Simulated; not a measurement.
**Nb: biaxial against axial strain**

The task, for Nb: strain the cell in the xy plane and along z independently.

Method: DFT PBEsol, scalar-relativistic, plane waves, PAW.

### 1 Starting point

Symmetry: Fm-3m, No. 225, cubic system. Conventional cell: a = 4.230 Å, b = 4.230 Å, c = 4.230 Å, α = 90.00°, β = 90.00°, γ = 90.00°. Nb (site symmetry m-3m) is surrounded by 12 Nb at 2.99 Å.

Coordinates:

```cif
data_structure
_symmetry_space_group_name_H-M 'P 1'
_symmetry_Int_Tables_number 1
_cell_length_a 2.9911
_cell_length_b 2.9911
_cell_length_c 2.9911
_cell_angle_alpha 60.000
_cell_angle_beta 60.000
_cell_angle_gamma 60.000
_cell_volume 18.92
loop_
_atom_site_label
_atom_site_type_symbol
_atom_site_fract_x
_atom_site_fract_y
_atom_site_fract_z
_atom_site_occupancy
Nb1 Nb 0.00000 0.00000 0.00000 1
```

No relaxation comes first: the listed cell is the starting point.

### 2 The reference cell

The reference gives a free energy of -4495.0960 eV, pressure -6.91 GPa, largest force 0.000 eV/Å and gap on the mesh none (metal). It was computed beforehand with the settings of the runs below.

### 3 Setting up biaxial against axial strain

The cell is strained by p along both x and y and by q along z, with fractional coordinates fixed.

### 4 p = -0.030, q = -0.030

input.yaml

```yaml
crystal:
  lattice:
    - [0.0, 2.05155, 2.05155]
    - [2.05155, 0.0, 2.05155]
    - [2.05155, 2.05155, 0.0]
  atoms:
    - { symbol: Nb, position: [0.0, 0.0, 0.0] }
basis:
  ecutwfc: 420
kpoints:
  mp_grid: { grid: [20, 20, 20] }
hamiltonian:
  xc: pbesol
scf:
  occupations: { method: gaussian, width: 0.15 }
output:
  forces: true
  stress: true
  eigenvalues: true
```

Launch:

```sh
$ dft run input.yaml --threads 1 --pin off --max-ram 2560MiB --backend cpu --events-out ev --progress --plain --runs-dir out
```

Log, shortened:

```text
Warning: RAYON_NUM_THREADS=1 ignored (pool sized by the plan → 1); use --threads N
[...]
Pseudopotentials: kind: paw
Pseudopotential: Nb, paw, valence charge 13, recommended cutoff 420 eV (normal), Nb.paw
Functional definition: PBEsol
[...]
Crystal: 1 atoms, lattice volume = 17.269 Å³
Basis set: ecut = 420 eV, 331 PW (Γ), exchange–correlation on 40×40×40 points (8 copies of the dense FFT grid, shifted against one another)
Bands: 11, of which v1, the nominal top of the filled ones, is band 7 counted from 1 (6 counted from 0)
Symmetry: 48 space group operations
Space group: Fm-3m (ITA 225), of the structure as read, at distance tolerance 2.6e-5 Å
k-points: 256 of 8000
[...]
SCF iter   6: F=-4495.089748 eV  HF=-4495.089748 eV  |F-HF|=3.91e-11  |Δ(HF+E_count)|=  6.61e-10  Δρ=1.02e-6  dr2=6.53e-11  ethr=1.68e-11  ⟨swp⟩=1.5  Hψ=8961  notcnv=0
[...]
SCF converged after 6 iterations
Free energy (F): -4495.089748 eV
[...]
E sigma→0 (E₀):  -4495.081695 eV
Entropy (-TS):   -0.016106 eV (-16.106 meV/atom)
Fermi energy:    18.920414 eV
[...]
--- Forces (eV/Å), atoms counted from 1 ---
  atom   1  Nb    -0.00000000     0.00000000     0.00000000
[...]
--- Stress (GPa, compression-positive) ---
        9.261842       0.000000       0.000000
        0.000000       9.261842       0.000000
        0.000000       0.000000       9.261842
  P = ⅓ Tr σ = 9.2618 GPa (92.618 kbar)
--- Band table (eV; the first three rows and the last of 256) ---
  k-point 0: bands = ["-35.6697", "-10.9156", "-10.9156", "-10.9156", "12.5169", "18.9489", "18.9489", "18.9489", "21.8624", "21.8624", "30.7463"]
[...]
```

Run time: 2.8 s. Hardware: 1 thread of Arm Neoverse V1, shared host; peak memory 0.31 GiB.

### 5 At p = -0.030, q = 0.000

Changes to input.yaml since step 4:

```diff
@@ -2,4 +2,4 @@
   lattice:
-    - [0.0, 2.05155, 2.05155]
-    - [2.05155, 0.0, 2.05155]
+    - [0.0, 2.05155, 2.115]
+    - [2.05155, 0.0, 2.115]
     - [2.05155, 2.05155, 0.0]
```

Launch:

```sh
$ dft run input.yaml --threads 1 --pin off --max-ram 2560MiB --backend cpu --events-out ev --progress --plain --runs-dir out
```

Log, shortened:

```text
[...]
SCF converged after 6 iterations
Free energy (F): -4495.120900 eV
[...]
E sigma→0 (E₀):  -4495.112951 eV
Entropy (-TS):   -0.015899 eV (-15.899 meV/atom)
Fermi energy:    18.259009 eV
[...]
--- Forces (eV/Å), atoms counted from 1 ---
  atom   1  Nb     0.00000000     0.00000000     0.00000000
[...]
--- Stress (GPa, compression-positive) ---
        0.150023       0.000000       0.000000
        0.000000       0.150023      -0.000000
        0.000000       0.000000       9.047243
  P = ⅓ Tr σ = 3.1158 GPa (31.158 kbar)
--- Band table (eV; the first three rows and the last of 641) ---
  k-point 0: bands = ["-36.3496", "-11.6726", "-11.6621", "-11.6621", "11.9219", "18.0761", "18.4531", "18.4531", "20.8418", "21.3690", "30.0837"]
[...]
```

Run time: 7.2 s. Hardware: 1 thread of Arm Neoverse V1, shared host; peak memory 0.39 GiB.

### 6 At p = -0.030, q = 0.030

Changes to input.yaml since step 5:

```diff
@@ -2,4 +2,4 @@
   lattice:
-    - [0.0, 2.05155, 2.115]
-    - [2.05155, 0.0, 2.115]
+    - [0.0, 2.05155, 2.17845]
+    - [2.05155, 0.0, 2.17845]
     - [2.05155, 2.05155, 0.0]
```

Launch:

```sh
$ dft run input.yaml --threads 1 --pin off --max-ram 2560MiB --backend cpu --events-out ev --progress --plain --runs-dir out
```

Log, shortened:

```text
[...]
SCF converged after 6 iterations
Free energy (F): -4495.146854 eV
[...]
E sigma→0 (E₀):  -4495.138938 eV
Entropy (-TS):   -0.015832 eV (-15.832 meV/atom)
Fermi energy:    17.617960 eV
[...]
--- Forces (eV/Å), atoms counted from 1 ---
  atom   1  Nb    -0.00000000     0.00000000     0.00000000
[...]
--- Stress (GPa, compression-positive) ---
       -6.900567       0.000000       0.000000
        0.000000      -6.900567       0.000000
        0.000000       0.000000       6.141245
  P = ⅓ Tr σ = -2.5533 GPa (-25.533 kbar)
--- Band table (eV; the first three rows and the last of 641) ---
  k-point 0: bands = ["-36.9960", "-12.3912", "-12.3630", "-12.3630", "11.3678", "17.2621", "17.9938", "17.9938", "19.8657", "20.8888", "29.4760"]
[...]
```

Wall time 7.8 s (1 thread of Arm Neoverse V1, shared host); peak memory 0.39 GiB.

### 7 p = 0.000, q = -0.030

Changes to input.yaml since step 6:

```diff
@@ -2,5 +2,5 @@
   lattice:
-    - [0.0, 2.05155, 2.17845]
-    - [2.05155, 0.0, 2.17845]
-    - [2.05155, 2.05155, 0.0]
+    - [0.0, 2.115, 2.05155]
+    - [2.115, 0.0, 2.05155]
+    - [2.115, 2.115, 0.0]
   atoms:
```

Launch:

```sh
$ dft run input.yaml --threads 1 --pin off --max-ram 2560MiB --backend cpu --events-out ev --progress --plain --runs-dir out
```

Log, shortened:

```text
[...]
SCF converged after 6 iterations
Free energy (F): -4495.122623 eV
[...]
E sigma→0 (E₀):  -4495.114543 eV
Entropy (-TS):   -0.016160 eV (-16.160 meV/atom)
Fermi energy:    17.618684 eV
[...]
--- Forces (eV/Å), atoms counted from 1 ---
  atom   1  Nb     0.00000000     0.00000000     0.00000000
[...]
--- Stress (GPa, compression-positive) ---
        0.643779       0.000000       0.000000
        0.000000       0.643779      -0.000000
        0.000000       0.000000      -8.130879
  P = ⅓ Tr σ = -2.2811 GPa (-22.811 kbar)
--- Band table (eV; the first three rows and the last of 641) ---
  k-point 0: bands = ["-37.0179", "-12.3978", "-12.3978", "-12.3976", "11.3502", "17.5948", "17.5948", "17.9506", "20.1382", "20.6103", "29.4200"]
[...]
```

Run time: 7.7 s. Hardware: 1 thread of Arm Neoverse V1, shared host; peak memory 0.39 GiB.

### 8 Point p = 0.000, q = 0.030

Changes to input.yaml since step 7:

```diff
@@ -2,4 +2,4 @@
   lattice:
-    - [0.0, 2.115, 2.05155]
-    - [2.115, 0.0, 2.05155]
+    - [0.0, 2.115, 2.17845]
+    - [2.115, 0.0, 2.17845]
     - [2.115, 2.115, 0.0]
```

Launch:

```sh
$ dft run input.yaml --threads 1 --pin off --max-ram 2560MiB --backend cpu --events-out ev --progress --plain --runs-dir out
```

Log, shortened:

```text
Warning: RAYON_NUM_THREADS=1 ignored (pool sized by the plan → 1); use --threads N
[...]
[... 3 set-up lines as earlier in the session ...]
[...]
Crystal: 1 atoms, lattice volume = 19.489 Å³
Basis set: ecut = 420 eV, 371 PW (Γ), exchange–correlation on 48×48×40 points (8 copies of the dense FFT grid, shifted against one another)
[...]
Fermi energy:    16.411725 eV
[...]
--- Forces (eV/Å), atoms counted from 1 ---
  atom   1  Nb     0.00000000     0.00000000     0.00000000
[...]
--- Stress (GPa, compression-positive) ---
      -13.412179       0.000000       0.000000
        0.000000     -13.412179       0.000000
        0.000000      -0.000000      -6.840018
  P = ⅓ Tr σ = -11.2215 GPa (-112.215 kbar)
--- Band table (eV; the first three rows and the last of 641) ---
  k-point 0: bands = ["-38.2998", "-13.7908", "-13.7850", "-13.7850", "10.2885", "16.3194", "16.6545", "16.6545", "18.7641", "19.2130", "28.1492"]
[...]
```

Run time: 8.2 s. Hardware: 1 thread of Arm Neoverse V1, shared host; peak memory 0.4 GiB.

### 9 p = 0.030, q = -0.030

Changes to input.yaml since step 8:

```diff
@@ -2,5 +2,5 @@
   lattice:
-    - [0.0, 2.115, 2.17845]
-    - [2.115, 0.0, 2.17845]
-    - [2.115, 2.115, 0.0]
+    - [0.0, 2.17845, 2.05155]
+    - [2.17845, 0.0, 2.05155]
+    - [2.17845, 2.17845, 0.0]
   atoms:
```

Launch:

```sh
$ dft run input.yaml --threads 1 --pin off --max-ram 2560MiB --backend cpu --events-out ev --progress --plain --runs-dir out
```

Log, shortened:

```text
[...]
SCF converged after 6 iterations
Free energy (F): -4495.098533 eV
[...]
E sigma→0 (E₀):  -4495.090128 eV
Entropy (-TS):   -0.016810 eV (-16.810 meV/atom)
Fermi energy:    16.401902 eV
[...]
--- Forces (eV/Å), atoms counted from 1 ---
  atom   1  Nb    -0.00000000     0.00000000     0.00000000
[...]
--- Stress (GPa, compression-positive) ---
       -7.371938       0.000000       0.000000
        0.000000      -7.371938       0.000000
        0.000000       0.000000     -19.918416
  P = ⅓ Tr σ = -11.5541 GPa (-115.541 kbar)
--- Band table (eV; the first three rows and the last of 641) ---
  k-point 0: bands = ["-38.2767", "-13.7638", "-13.7607", "-13.7607", "10.3045", "16.3643", "16.3643", "17.0105", "18.5724", "19.3996", "28.2068"]
[...]
```

It took 8 s on 1 thread of Arm Neoverse V1, shared host; peak memory 0.4 GiB.

### 10 Point p = 0.030, q = 0.000

Changes to input.yaml since step 9:

```diff
@@ -2,4 +2,4 @@
   lattice:
-    - [0.0, 2.17845, 2.05155]
-    - [2.17845, 0.0, 2.05155]
+    - [0.0, 2.17845, 2.115]
+    - [2.17845, 0.0, 2.115]
     - [2.17845, 2.17845, 0.0]
```

Launch:

```sh
$ dft run input.yaml --threads 1 --pin off --max-ram 2560MiB --backend cpu --events-out ev --progress --plain --runs-dir out
```

Log, shortened:

```text
[...]
SCF converged after 6 iterations
Free energy (F): -4495.024793 eV
[...]
E sigma→0 (E₀):  -4495.015962 eV
Entropy (-TS):   -0.017661 eV (-17.661 meV/atom)
Fermi energy:    15.838961 eV
[...]
--- Forces (eV/Å), atoms counted from 1 ---
  atom   1  Nb    -0.00000000     0.00000000     0.00000000
[...]
--- Stress (GPa, compression-positive) ---
      -12.764979       0.000000       0.000000
        0.000000     -12.764979       0.000000
        0.000000       0.000000     -19.168154
  P = ⅓ Tr σ = -14.8994 GPa (-148.994 kbar)
--- Band table (eV; the first three rows and the last of 641) ---
  k-point 0: bands = ["-38.9137", "-14.4471", "-14.4453", "-14.4453", "9.7953", "15.8807", "15.8807", "16.1964", "18.1276", "18.5314", "27.5425"]
[...]
```

It took 8.2 s on 1 thread of Arm Neoverse V1, shared host; peak memory 0.4 GiB.

### 11 Point p = 0.030, q = 0.030

Changes to input.yaml since step 10:

```diff
@@ -2,4 +2,4 @@
   lattice:
-    - [0.0, 2.17845, 2.115]
-    - [2.17845, 0.0, 2.115]
+    - [0.0, 2.17845, 2.17845]
+    - [2.17845, 0.0, 2.17845]
     - [2.17845, 2.17845, 0.0]
@@ -19 +19,5 @@
   eigenvalues: true
+  write_density: true
+  write_potential: true
+  elf: true
+  volumetric_format: npy
```

Launch:

```sh
$ dft run input.yaml --threads 1 --pin off --max-ram 2560MiB --backend cpu --events-out ev --progress --plain --runs-dir out
```

Log, shortened:

```text
[...]
SCF converged after 6 iterations
Free energy (F): -4494.955037 eV
[...]
E sigma→0 (E₀):  -4494.945727 eV
Entropy (-TS):   -0.018620 eV (-18.620 meV/atom)
Fermi energy:    15.291460 eV
[...]
--- Forces (eV/Å), atoms counted from 1 ---
  atom   1  Nb    -0.00000000    -0.00000000     0.00000000
[...]
--- Stress (GPa, compression-positive) ---
      -17.983109       0.000000       0.000000
        0.000000     -17.983109       0.000000
       -0.000000       0.000000     -17.983109
  P = ⅓ Tr σ = -17.9831 GPa (-179.831 kbar)
--- Band table (eV; the first three rows and the last of 256) ---
  k-point 0: bands = ["-39.5183", "-15.0911", "-15.0911", "-15.0911", "9.3202", "15.4352", "15.4352", "15.4352", "17.6924", "17.6924", "26.9357"]
[...]
```

Wall time 5 s (1 thread of Arm Neoverse V1, shared host); peak memory 0.33 GiB.

Axes a, b and c in the maps are those of this run's conventional cell (a, b, c = 4.357, 4.357, 4.357 Å).

Density in a lattice plane of the grid's cell (edges 4.36 and 4.36 Å, at 0.000 of the third edge), which holds Nb.

Ten even steps from ' ' (0.14 e/Å³) to '@' (5.12 e/Å³):
```
@@@@@@**--..                          ..--**@@@@
@@%%##==::                              ::==##%%
++==--::..                              ..::--==
::....                                      ....
                                                
                    ....::....                  
                ..::--==++==--::..              
                ::==##%%@@%%##==::              
              ..--**@@@@@@@@@@**--..            
              ..==##@@@@%%@@@@##==..            
              ..--**@@@@@@@@@@**--..            
                ::==##%%@@%%##==::              
                ..::--==++==--::..              
                    ....::....                  
                                                
::....                                      ....
++==--::..                              ..::--==
@@%%##==::                              ::==##%%
@@@@@@**--..                          ..--**@@@@
%%@@@@##==..                          ..==##@@@@
```
Columns run along the first of these edges and rows up along the second, over one cell in 24 and 20 even steps from the bottom left corner. Atoms in the plane (fractional): Nb at (0.00, 0.00), Nb at (0.50, 0.50).

ELF in the same plane.

Values, 12 rows by 12 columns:
```
0.60 0.75 0.56 0.18 0.28 0.45 0.47 0.45 0.28 0.18 0.56 0.75
0.64 0.56 0.29 0.21 0.30 0.28 0.24 0.28 0.30 0.21 0.29 0.56
0.19 0.18 0.21 0.26 0.21 0.18 0.19 0.18 0.21 0.26 0.21 0.18
0.24 0.28 0.30 0.21 0.29 0.56 0.64 0.56 0.29 0.21 0.30 0.28
0.47 0.45 0.28 0.18 0.56 0.75 0.60 0.75 0.56 0.18 0.28 0.45
0.54 0.47 0.24 0.19 0.64 0.60 0.06 0.60 0.64 0.19 0.24 0.47
0.47 0.45 0.28 0.18 0.56 0.75 0.60 0.75 0.56 0.18 0.28 0.45
0.24 0.28 0.30 0.21 0.29 0.56 0.64 0.56 0.29 0.21 0.30 0.28
0.19 0.18 0.21 0.26 0.21 0.18 0.19 0.18 0.21 0.26 0.21 0.18
0.64 0.56 0.29 0.21 0.30 0.28 0.24 0.28 0.30 0.21 0.29 0.56
0.60 0.75 0.56 0.18 0.28 0.45 0.47 0.45 0.28 0.18 0.56 0.75
0.06 0.60 0.64 0.19 0.24 0.47 0.54 0.47 0.24 0.19 0.64 0.60
```
Columns run along the first of these edges and rows up along the second, over one cell in 12 and 12 even steps from the bottom left corner. Atoms in the plane (fractional): Nb at (0.00, 0.00), Nb at (0.50, 0.50).

Both are smooth fields of the valence electrons: close to the nuclei they are not physical.

Outside the cores ELF peaks at 0.62 between the atoms, 1.8 Å from Nb.

### 12 At p = -0.030, q = -0.015

input.yaml

```yaml
crystal:
  lattice:
    - [0.0, 2.05155, 2.083275]
    - [2.05155, 0.0, 2.083275]
    - [2.05155, 2.05155, 0.0]
  atoms:
    - { symbol: Nb, position: [0.0, 0.0, 0.0] }
basis:
  ecutwfc: 420
kpoints:
  mp_grid: { grid: [20, 20, 20] }
hamiltonian:
  xc: pbesol
scf:
  occupations: { method: gaussian, width: 0.15 }
output:
  forces: true
  stress: true
  eigenvalues: true
```

Launch:

```sh
$ dft run input.yaml --threads 1 --pin off --max-ram 2560MiB --backend cpu --events-out ev --progress --plain --runs-dir out
```

Log, shortened:

```text
Warning: RAYON_NUM_THREADS=1 ignored (pool sized by the plan → 1); use --threads N
[...]
[... 3 set-up lines as earlier in the session ...]
[...]
Crystal: 1 atoms, lattice volume = 17.536 Å³
Basis set: ecut = 420 eV, 331 PW (Γ), exchange–correlation on 40×40×40 points (8 copies of the dense FFT grid, shifted against one another)
[...]
Fermi energy:    18.586487 eV
[...]
--- Forces (eV/Å), atoms counted from 1 ---
  atom   1  Nb    -0.00000000     0.00000000     0.00000000
[...]
--- Stress (GPa, compression-positive) ---
        4.472398       0.000000       0.000000
        0.000000       4.472398       0.000000
        0.000000       0.000000       9.441451
  P = ⅓ Tr σ = 6.1287 GPa (61.287 kbar)
--- Band table (eV; the first three rows and the last of 641) ---
  k-point 0: bands = ["-36.0138", "-11.2992", "-11.2946", "-11.2946", "12.2140", "18.5049", "18.6961", "18.6961", "21.3468", "21.6142", "30.4075"]
[...]
```

It took 7.2 s on 1 thread of Arm Neoverse V1, shared host; peak memory 0.39 GiB.

### 13 Point p = -0.030, q = 0.015

Changes to input.yaml since step 12:

```diff
@@ -2,4 +2,4 @@
   lattice:
-    - [0.0, 2.05155, 2.083275]
-    - [2.05155, 0.0, 2.083275]
+    - [0.0, 2.05155, 2.146725]
+    - [2.05155, 0.0, 2.146725]
     - [2.05155, 2.05155, 0.0]
```

Launch:

```sh
$ dft run input.yaml --threads 1 --pin off --max-ram 2560MiB --backend cpu --events-out ev --progress --plain --runs-dir out
```

Log, shortened:

```text
[...]
SCF converged after 6 iterations
Free energy (F): -4495.135109 eV
[...]
E sigma→0 (E₀):  -4495.127292 eV
Entropy (-TS):   -0.015634 eV (-15.634 meV/atom)
Fermi energy:    17.936064 eV
[...]
--- Forces (eV/Å), atoms counted from 1 ---
  atom   1  Nb    -0.00000000     0.00000000     0.00000000
[...]
--- Stress (GPa, compression-positive) ---
       -3.623908       0.000000       0.000000
        0.000000      -3.623908       0.000000
        0.000000       0.000000       7.881234
  P = ⅓ Tr σ = 0.2111 GPa (2.111 kbar)
--- Band table (eV; the first three rows and the last of 641) ---
  k-point 0: bands = ["-36.6769", "-12.0365", "-12.0181", "-12.0181", "11.6400", "17.6621", "18.2193", "18.2193", "20.3480", "21.1272", "29.7730"]
[...]
```

It took 7.6 s on 1 thread of Arm Neoverse V1, shared host; peak memory 0.39 GiB.

### 14 At p = -0.015, q = -0.030

Changes to input.yaml since step 13:

```diff
@@ -2,5 +2,5 @@
   lattice:
-    - [0.0, 2.05155, 2.146725]
-    - [2.05155, 0.0, 2.146725]
-    - [2.05155, 2.05155, 0.0]
+    - [0.0, 2.083275, 2.05155]
+    - [2.083275, 0.0, 2.05155]
+    - [2.083275, 2.083275, 0.0]
   atoms:
```

Launch:

```sh
$ dft run input.yaml --threads 1 --pin off --max-ram 2560MiB --backend cpu --events-out ev --progress --plain --runs-dir out
```

Log, shortened:

```text
[...]
SCF converged after 6 iterations
Free energy (F): -4495.113306 eV
[...]
E sigma→0 (E₀):  -4495.105136 eV
Entropy (-TS):   -0.016340 eV (-16.340 meV/atom)
Fermi energy:    18.258257 eV
[...]
--- Forces (eV/Å), atoms counted from 1 ---
  atom   1  Nb     0.00000000     0.00000000    -0.00000000
[...]
--- Stress (GPa, compression-positive) ---
        4.841109       0.000000       0.000000
        0.000000       4.841109       0.000000
        0.000000      -0.000000      -0.117103
  P = ⅓ Tr σ = 3.1884 GPa (31.884 kbar)
--- Band table (eV; the first three rows and the last of 641) ---
  k-point 0: bands = ["-36.3550", "-11.6725", "-11.6725", "-11.6709", "11.9173", "18.2557", "18.2557", "18.4417", "20.9791", "21.2318", "30.0685"]
[...]
```

Run time: 7.2 s. Hardware: 1 thread of Arm Neoverse V1, shared host; peak memory 0.39 GiB.

### 15 Point p = -0.015, q = 0.000

Changes to input.yaml since step 14:

```diff
@@ -2,4 +2,4 @@
   lattice:
-    - [0.0, 2.083275, 2.05155]
-    - [2.083275, 0.0, 2.05155]
+    - [0.0, 2.083275, 2.115]
+    - [2.083275, 0.0, 2.115]
     - [2.083275, 2.083275, 0.0]
```

Launch:

```sh
$ dft run input.yaml --threads 1 --pin off --max-ram 2560MiB --backend cpu --events-out ev --progress --plain --runs-dir out
```

Log, shortened:

```text
Warning: RAYON_NUM_THREADS=1 ignored (pool sized by the plan → 1); use --threads N
[...]
[... 3 set-up lines as earlier in the session ...]
[...]
Crystal: 1 atoms, lattice volume = 18.358 Å³
Basis set: ecut = 420 eV, 339 PW (Γ), exchange–correlation on 40×40×40 points (8 copies of the dense FFT grid, shifted against one another)
[...]
Fermi energy:    17.620407 eV
[...]
--- Forces (eV/Å), atoms counted from 1 ---
  atom   1  Nb    -0.00000000     0.00000000    -0.00000000
[...]
--- Stress (GPa, compression-positive) ---
       -3.640259       0.000000       0.000000
        0.000000      -3.640259      -0.000000
        0.000000      -0.000000       0.710941
  P = ⅓ Tr σ = -2.1899 GPa (-21.899 kbar)
--- Band table (eV; the first three rows and the last of 641) ---
  k-point 0: bands = ["-37.0236", "-12.4061", "-12.4031", "-12.4031", "11.3458", "17.5831", "17.7637", "17.7637", "20.2519", "20.4982", "29.4045"]
[...]
```

Wall time 7.7 s (1 thread of Arm Neoverse V1, shared host); peak memory 0.39 GiB.

### 16 At p = -0.015, q = 0.030

Changes to input.yaml since step 15:

```diff
@@ -2,4 +2,4 @@
   lattice:
-    - [0.0, 2.083275, 2.115]
-    - [2.083275, 0.0, 2.115]
+    - [0.0, 2.083275, 2.17845]
+    - [2.083275, 0.0, 2.17845]
     - [2.083275, 2.083275, 0.0]
```

Launch:

```sh
$ dft run input.yaml --threads 1 --pin off --max-ram 2560MiB --backend cpu --events-out ev --progress --plain --runs-dir out
```

Log, shortened:

```text
[...]
SCF converged after 6 iterations
Free energy (F): -4495.115655 eV
[...]
E sigma→0 (E₀):  -4495.107470 eV
Entropy (-TS):   -0.016370 eV (-16.370 meV/atom)
Fermi energy:    17.003798 eV
[...]
--- Forces (eV/Å), atoms counted from 1 ---
  atom   1  Nb     0.00000000     0.00000000     0.00000000
[...]
--- Stress (GPa, compression-positive) ---
      -10.469177       0.000000       0.000000
        0.000000     -10.469177       0.000000
        0.000000       0.000000      -0.550127
  P = ⅓ Tr σ = -7.1628 GPa (-71.628 kbar)
--- Band table (eV; the first three rows and the last of 641) ---
  k-point 0: bands = ["-37.6584", "-13.1036", "-13.0888", "-13.0888", "10.8133", "16.7833", "17.3084", "17.3084", "19.3115", "20.0306", "28.7977"]
[...]
```

Run time: 7.8 s. Hardware: 1 thread of Arm Neoverse V1, shared host; peak memory 0.4 GiB.

[end of part 1 of 2]
